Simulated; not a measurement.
# ScAl: a response run at many settings, part 2 of 2

This session takes ScAl and sets out to test how the response depends on the settings, sound and unsound.

DFT PBEsol, scalar-relativistic, plane waves, PAW.

### 8 Changed: symmetry detection off

Contents of input.yaml:

```yaml
crystal:
  lattice:
    - [3.3478901146, 0.0, 0.0]
    - [0.0, 3.3478901146, 0.0]
    - [0.0, 0.0, 3.3478901146]
  atoms:
    - { symbol: Sc, position: [0.5, 0.5, 0.5] }
    - { symbol: Al, position: [0.0, 0.0, 0.0] }
  symmetry: { detect: false }
basis:
  ecutwfc: 420
kpoints:
  mp_grid: { grid: [12, 12, 12] }
hamiltonian:
  xc: pbesol
scf:
  occupations: { method: fermi_dirac, width: 0.15 }
output:
  eigenvalues: true
phonons:
  method: dfpt
```

The run is started by

```console
$ dft run input.yaml --threads 1 --pin off --max-ram 3072MiB --backend cpu --events-out ev --progress --plain --runs-dir out
```

Standard output, shortened:

```text
[...]
SCF converged after 8 iterations
Free energy (F): -2636.883807 eV
[...]
E sigma→0 (E₀):  -2636.845983 eV
Entropy (-TS):   -0.075647 eV (-37.824 meV/atom)
Fermi energy:    9.742966 eV
[...]
--- Band table (eV; the first three rows and the last of 868) ---
  k-point 0: bands = ["-39.3941", "-18.0707", "-18.0707", "-18.0707", "1.2355", "9.0640", "9.0640", "12.5442", "12.5442", "12.5442", "13.5713"]
[...]
--- Phonons (Γ-DFPT): 6 representative perturbations + reference, on 868 of 1728 k-points (Σ response iterations 18) ---
  k mesh reduced under 1 symmetry operation, with k and −k counted as one. Each operation leaves every solved perturbation unchanged. A smaller set is not used because the run's symmetry group and k mesh have no further operation
  ASR residual: 1.240e-3 → 0.000e0 eV/Å²; symmetrization residual: 1.377e-6 eV/Å²
  ASR residual per site (eV/Å²): 1.24e-3 3.08e-5
  Γ frequencies (cm⁻¹): 0.00 0.00 0.00 289.25 289.25 289.25
  non-analytic LO–TO correction: not included (Born effective charges unavailable; polar crystals: no LO–TO splitting at Γ)
```

Run time: 93 s. Hardware: 1 thread of Intel Xeon 6975P-C (Granite Rapids), shared host; peak memory 1.4 GiB.

### 9 Changed: field response asked for

Edit input.yaml of step 8 so:

```diff
@@ -8,3 +8,2 @@
     - { symbol: Al, position: [0.0, 0.0, 0.0] }
-  symmetry: { detect: false }
 basis:
@@ -17,2 +16,3 @@
   occupations: { method: fermi_dirac, width: 0.15 }
+  max_iter: 70
 output:
@@ -21 +21,2 @@
   method: dfpt
+  dielectric: true
```

The run is started by

```console
$ dft run input.yaml --threads 1 --pin off --max-ram 3072MiB --backend cpu --events-out ev --progress --plain --runs-dir out
```

Standard output:

```text
Warning: phonons.dielectric: true without phonons.rigid_motions: the static dielectric tensor ε⁰ will be withheld (ε∞, Z* and the rows of modes are given); for a crystal or a slab, whose only rigid motions are the translations, set phonons.rigid_motions: translations
Warning: RAYON_NUM_THREADS=1 ignored (pool sized by the plan → 1); use --threads N
Engine: dft, x86_64-unknown-linux-gnu
[... 4 set-up lines as earlier in the session ...]
  exchange = pbesol_x
  correlation = pbesol_c
Crystal: 2 atoms, lattice volume = 37.524 Å³
Basis set: ecut = 420 eV, 739 PW (Γ), exchange–correlation on 48×48×48 points (8 copies of the dense FFT grid, shifted against one another)
Bands: 11, of which v1, the nominal top of the filled ones, is band 7 counted from 1 (6 counted from 0)
[... 1 set-up line as earlier in the session ...]
k-points: 196 of 1728 (irreducible under 8 space group operations, time reversal used)
Non-local potential: Sc, projectors of the file, l = 0: 3, l = 1: 2, l = 2: 3, l = 3: 1
Non-local potential: Al, projectors of the file, l = 0: 2, l = 1: 2, l = 2: 1
PAW form: soft (Blöchl's): semilocal exchange-correlation on the pseudo side does not see the compensation charge
PAW frozen core: Sc, regenerated for the run's functional, and the local potential with it (the file was generated under x = pbe(κ = 0.804, μ = 0.2195149727645171), c = pbe(β = 0.06672455060314922))
PAW frozen core: Al, regenerated for the run's functional, and the local potential with it (the file was generated under x = pbe(κ = 0.804, μ = 0.2195149727645171), c = pbe(β = 0.06672455060314922))
PAW one-centre angular grid: Sc, 590 points (default); XC on 64 Gauss nodes
PAW one-centre angular grid: Al, 110 points (default); XC on 64 Gauss nodes
Initial density: superposition of atomic densities (neutral atoms: chi_scale 0, normalization atom), corrected by the library's trained network
Initial wavefunctions: pseudopotential atomic-orbital guess
Functional: x = pbesol(κ = 0.804, μ = 0.12345679012345678), c = pbesol(β = 0.046)
SCF iter   1: F=—  HF=-2636.885515 eV  |F-HF|=—  |Δ(HF+E_count)|=         —  Δρ=2.62e-3  dr2=4.11e-3  ethr=1.77e-3  ⟨swp⟩=5.0  Hψ=11377  notcnv=0
preconditioner: auto → none  [metal: Δε(μ)=0.104 eV  Ē_g=5.022 eV  σ=0.150 eV  W_gap=0.17  n_scr=6 (ndim 8)  ℏωp=14.8 eV  f_vac=0.000  D(μ)=0.96/eV (n_scr^D=6)  sad-step TF]
SCF iter   2: F=—  HF=-2636.884376 eV  |F-HF|=—  |Δ(HF+E_count)|=   1.14e-3  Δρ=1.65e-3  dr2=1.65e-3  ethr=2.94e-5  ⟨swp⟩=1.0  Hψ=3726  notcnv=0
SCF iter   3: F=—  HF=-2636.883808 eV  |F-HF|=—  |Δ(HF+E_count)|=   5.69e-4  Δρ=1.04e-4  dr2=1.95e-6  ethr=1.18e-5  ⟨swp⟩=2.0  Hψ=2744  notcnv=0
SCF iter   4: F=—  HF=-2636.883807 eV  |F-HF|=—  |Δ(HF+E_count)|=   4.55e-7  Δρ=5.12e-5  dr2=1.31e-6  ethr=1.39e-8  ⟨swp⟩=2.0  Hψ=3791  notcnv=0
SCF iter   5: F=—  HF=-2636.883807 eV  |F-HF|=—  |Δ(HF+E_count)|=   3.14e-7  Δρ=2.34e-5  dr2=3.08e-7  ethr=9.34e-9  ⟨swp⟩=2.0  Hψ=3633  notcnv=0
SCF iter   6: F=—  HF=-2636.883807 eV  |F-HF|=—  |Δ(HF+E_count)|=   8.12e-8  Δρ=6.46e-6  dr2=2.30e-8  ethr=2.20e-9  ⟨swp⟩=2.3  Hψ=2884  notcnv=0
SCF iter   7: F=—  HF=-2636.883807 eV  |F-HF|=—  |Δ(HF+E_count)|=   6.07e-9  Δρ=9.51e-7  dr2=4.68e-10  ethr=1.64e-10  ⟨swp⟩=2.5  Hψ=3261  notcnv=0
SCF iter   8: F=-2636.883807 eV  HF=-2636.883807 eV  |F-HF|=1.82e-12  |Δ(HF+E_count)|=  1.21e-10  Δρ=7.69e-8  dr2=2.88e-12  ethr=1.00e-12  ⟨swp⟩=4.9  Hψ=8086  notcnv=0
the search or the solves at the SCF's close seem to have found levels that the self-consistency loop had missed (the run counts 2). By its estimate they hold under 1e-12 electrons; where the run keeps them, the occupations were computed again with them
SCF 1 converged in 8 iterations: F = -2636.883807 eV  dr2 = 2.88e-12
Step failed. What follows is not a result of the run: it is the report of the last solve that finished, which converged after 8 SCF iterations.
Free energy (F): -2636.883807 eV
Harris-Foulkes:  -2636.883807 eV  (|F-HF|=1.82e-12)
Internal energy: -2636.808159 eV  (E = F + TS)
E sigma→0 (E₀):  -2636.845983 eV
Entropy (-TS):   -0.075647 eV (-37.824 meV/atom)
Fermi energy:    9.742967 eV
--- Per-component energies (eV) ---
  E_band       = -147.664066
  E_kinetic    = 285.253335
  E_local      = -909.930533  (includes V_loc(G=0)·N_el)
  E_nonlocal   = 94.962895
  E_hartree    = 330.374542
  E_xc         = -143.375736
  E_vxc        = -158.551958  (∫ρ·V_xc dr)
  E_paw        = -1387.187273  (= ΣΔE_a)
  E_vpaw       = -120.146956  (= ΣTr[D̂ρ^β])
  E_aug_tail   = 0.000008  (compensation charges beyond the density's cutoff)
  E_ewald      = -907.053561
  E_core_change = 0.148164  (= ΣΔE_core)
  E_smearing   = -0.075647  (= −TS)
  E_closure    = -0.000000  (closes the sum)
  Σ components = -2636.883807   (vs F -2636.883807, Δ=0.00e0)
--- Band table (eV; the first three rows and the last of 196) ---
  k-point 0: bands = ["-39.3941", "-18.0707", "-18.0707", "-18.0707", "1.2355", "9.0640", "9.0640", "12.5442", "12.5442", "12.5442", "13.5713"]
  k-point 1: bands = ["-39.3930", "-18.0841", "-18.0695", "-18.0695", "1.3365", "8.9658", "9.1157", "12.2085", "12.2085", "12.5596", "13.2897"]
  k-point 2: bands = ["-39.3900", "-18.1205", "-18.0663", "-18.0663", "1.6353", "8.5842", "9.2639", "11.6834", "11.6834", "12.6021", "12.8837"]
  k-point 195: bands = ["-39.3463", "-18.2121", "-18.2121", "-18.2121", "7.1723", "7.1723", "7.1723", "9.3954", "12.7151", "12.7151", "12.7151"]
End of that report.
Error: Γ-DFPT ε∞ and Z* are undefined for a ground state with partly filled bands, as here, since free carriers in a crystal screen a static homogeneous field. In a gapped crystal the cause is smearing tails, as with the default Fermi–Dirac width of 0.1 eV at gaps under some 2 eV. If the crystal has a gap, set `scf.occupations.method: fixed`, or, in a phonon run without `phonons.dynamical_quadrupoles`, leave `phonons.dielectric` out where the run then makes a separate unit-cell calculation, which fills bands by count (see `phonons.dielectric`). To request no field response, set to `false` whichever of `phonons.dynamical_quadrupoles` and `phonons.dielectric` is `true`, or `phonons.dielectric` where neither is, or remove the `dielectric:` section
```

Wall time 3 s (1 thread of Intel Xeon 6975P-C (Granite Rapids), shared host); peak memory 0.39 GiB.

The run ended with an error.

### 10 Trial: k mesh 4×4×4

Edit input.yaml of step 9 so:

```diff
@@ -11,3 +11,3 @@
 kpoints:
-  mp_grid: { grid: [12, 12, 12] }
+  mp_grid: { grid: [4, 4, 4] }
 hamiltonian:
@@ -16,3 +16,2 @@
   occupations: { method: fermi_dirac, width: 0.15 }
-  max_iter: 70
 output:
@@ -21,2 +20 @@
   method: dfpt
-  dielectric: true
```

The run is started by

```console
$ dft run input.yaml --threads 1 --pin off --max-ram 3072MiB --backend cpu --events-out ev --progress --plain --runs-dir out
```

Standard output, shortened:

```text
Warning: RAYON_NUM_THREADS=1 ignored (pool sized by the plan → 1); use --threads N
[...]
[... 4 set-up lines as earlier in the session ...]
[...]
Crystal: 2 atoms, lattice volume = 37.524 Å³
Basis set: ecut = 420 eV, 739 PW (Γ), exchange–correlation on 48×48×48 points (8 copies of the dense FFT grid, shifted against one another)
Bands: 11, of which v1, the nominal top of the filled ones, is band 7 counted from 1 (6 counted from 0)
[... 1 set-up line as earlier in the session ...]
k-points: 18 of 64 (irreducible under 8 space group operations, time reversal used)
[...]
SCF iter   1: F=—  HF=-2636.904099 eV  |F-HF|=—  |Δ(HF+E_count)|=         —  Δρ=4.42e-3  dr2=5.49e-3  ethr=1.77e-3  ⟨swp⟩=5.0  Hψ=1045  notcnv=0
[...]
SCF converged after 7 iterations
Free energy (F): -2636.902622 eV
[...]
E sigma→0 (E₀):  -2636.869640 eV
Entropy (-TS):   -0.065964 eV (-32.982 meV/atom)
Fermi energy:    9.575517 eV
[...]
--- Band table (eV; the first three rows and the last of 18) ---
  k-point 0: bands = ["-39.5005", "-18.1722", "-18.1722", "-18.1722", "1.2534", "9.0204", "9.0204", "12.4645", "12.4645", "12.4645", "13.5944"]
[...]
--- Phonons (Γ-DFPT): 2 representative perturbations + reference, on 18 of 64 k-points (Σ response iterations 6) ---
  k mesh reduced under 8 symmetry operations, with k and −k counted as one. Each operation leaves every solved perturbation unchanged. A smaller set is not used because it would not reduce the number of displacements times k-points to solve
  ASR residual: 1.258e-5 → 0.000e0 eV/Å²; symmetrization residual: 1.837e-6 eV/Å²
  ASR residual per site (eV/Å²): 9.11e-6 1.26e-5
  Γ frequencies (cm⁻¹): 0.00 0.00 0.00 294.13 294.13 294.13
  non-analytic LO–TO correction: not included (Born effective charges unavailable; polar crystals: no LO–TO splitting at Γ)
```

Run time: 1.6 s. Hardware: 1 thread of Intel Xeon 6975P-C (Granite Rapids), shared host; peak memory 0.38 GiB.

### 11 What each setting did

The optical modes at Γ (cm⁻¹, by rank, no LO field; i: imaginary), the largest shift from the reference and the CPU time:

| setting | mode 1 | largest shift (cm⁻¹) | CPU time |
| --- | --- | --- | --- |
| reference settings | 289 | 0 | 10 s |
| occupations gaussian, width 0.005 eV | 289 | 0.3 | 9.2 s |
| k mesh 5×5×5 | 288 | 1.3 | 1.5 s |
| XC grid level 3 | 289 | 0.0 | 11 s |
| Raman tensors under finite displacements | refused | – | 0.02 s |
| cutoff 200 eV | 275 | 13.9 | 4.4 s |
| symmetry detection off | 289 | 0.0 | 93 s |
| field response asked for | error | – | 2.9 s |
| k mesh 4×4×4 | 294 | 4.9 | 1.6 s |

### 12 Summary of results

The summary covers parts 1 to 2.

| quantity | value |
| --- | --- |
| optical modes at Γ | 289 cm⁻¹ |
| settings tried | 8 |
| without a result | 2 |
| largest shift | 13.9 cm⁻¹ (cutoff 200 eV) |

What this shows: 2 runs did not end normally (crashed, refused), so the aim is met only in part. All optical modes at Γ are real, so no distortion that keeps the cell lowers the energy to second order; that says nothing of other wave vectors. The setting that moves the result most is this one: cutoff 200 eV, by 13.9 cm⁻¹. The run with k mesh 5×5×5 stays within 1 % of the largest value at 15 % of the CPU time (shared host, so times are rough). Finer settings test the reference itself: XC grid level 3 shifts it by 0.0 cm⁻¹. No result came from: Raman tensors under finite displacements (refused); field response asked for (error). For a metal these values are sensitive to the k mesh.
